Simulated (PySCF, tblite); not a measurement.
# C7H10O: infrared bands and NMR shifts

Aim: predict the infrared bands and NMR shifts of C7H10O (`O=C(C1CC1)C1CC1`).

The runs use tblite 0.8.0 and PySCF 2.14.0, with density-fitted response routines of our own; the level of theory stands in each step. All values are computed, except where a source is named. Atoms are numbered from 0 throughout.

### 1 The molecule as given

18 atoms, charge 0, multiplicity 1; geometry from: GFN2-xTB.

Bonds of the start (Å): O0–C1 1.21, C1–C2 1.49, C2–C3 1.51, C3–C4 1.48, C1–C5 1.48, C5–C6 1.51, C6–C7 1.48, C4–C2 1.51, C7–C5 1.51, C2–H8 1.08, C3–H9 1.08, C3–H10 1.08, C4–H11 1.08, C4–H12 1.08, C5–H13 1.08, C6–H14 1.08, C6–H15 1.08, C7–H16 1.08, C7–H17 1.08.

### 2 Vibrational analysis with GFN2-xTB

What the job is given:

```
{"job": {"kind": "ir", "xc": "GFN2-xTB", "basis": "xTB"}, "charge": 0, "multiplicity": 1}
O     -0.424670    -1.289987     0.715324
C     -0.079031    -0.297219     0.108992
C      1.328163     0.177493     0.101175
C      2.418968    -0.845576     0.315876
C      2.089956     0.103547     1.407402
C     -1.038627     0.534620    -0.660107
C     -2.197814    -0.167392    -1.331311
C     -2.445775     0.646952    -0.116879
H      1.540618     1.012111    -0.553206
H      2.095240    -1.869290     0.425871
H      3.338905    -0.718914    -0.233669
H      1.546526    -0.275665     2.259432
H      2.772868     0.908270     1.633441
H     -0.620989     1.400401    -1.155729
H     -2.227924    -1.241678    -1.231504
H     -2.518321     0.205868    -2.292076
H     -2.944347     1.599304    -0.210952
H     -2.642505     0.123473     0.806263
```

**Question.** This job is followed by: GIAO PBE0/pcSseg-1 NMR shielding, non-relativistic, gas phase. Predict these results of the whole session: strongest single infrared mode (GFN2-xTB); zero-point energy (GFN2-xTB); ¹³C shifts against TMS (PBE0/pcSseg-1, means over atoms taken as alike); ¹H shifts against TMS (PBE0/pcSseg-1, means over atoms taken as alike); ¹⁷O shifts against H2O (PBE0/pcSseg-1).

As calculated:

| quantity | value |
| --- | --- |
| strongest single infrared mode (GFN2-xTB) | 1718 cm⁻¹, 213 km/mol |
| zero-point energy (GFN2-xTB) | 94.8 kcal/mol |
| ¹³C shifts against TMS (PBE0/pcSseg-1, means over atoms taken as alike) | 217.7, 24.7, 14.6 ppm |
| ¹H shifts against TMS (PBE0/pcSseg-1, means over atoms taken as alike) | 1.99, 1.11, 0.85 ppm |
| ¹⁷O shifts against H2O (PBE0/pcSseg-1) | 544.7 ppm |
| measured, and computed on the same scale | H8 δ 1.70, 1.99 ppm |

No mode is imaginary among the 48: a minimum at this level. The strongest single mode, at 1718 cm⁻¹, moves mainly C1 and O0. GFN2-xTB is a fitted tight-binding method: band positions and strengths are rough. Its intensities can rank the bands wrongly. The most deshielded carbon is C1 (ketone carbonyl carbon), at 217.7 ppm: the double bond to the heteroatom, with no lone-pair donor beside it, deshields it most. At PBE0/pcSseg-1: The largest span, 1136 ppm, is at O0, where the paramagnetic term is -611 ppm. The one measured ¹H shift is missed by +0.29 ppm (computed less measured, unscaled). Vibration, temperature and solvent are missing from the calculation, and it holds one conformer, so part of the miss against the measured shifts is not the functional's.

**Sources of the measured values.**

Pretsch, Buehlmann, Badertscher, Structure Determination of Organic Compounds, 4th ed. (2009) reports, for a solution: ¹H shift of H8, H13 against TMS 1.7 ppm.

Time and hardware: one of the runs behind this, the PBE0/pcSseg-1 NMR shielding run (18 atoms in its input), took 25 s of wall time on one thread (processor not recorded).
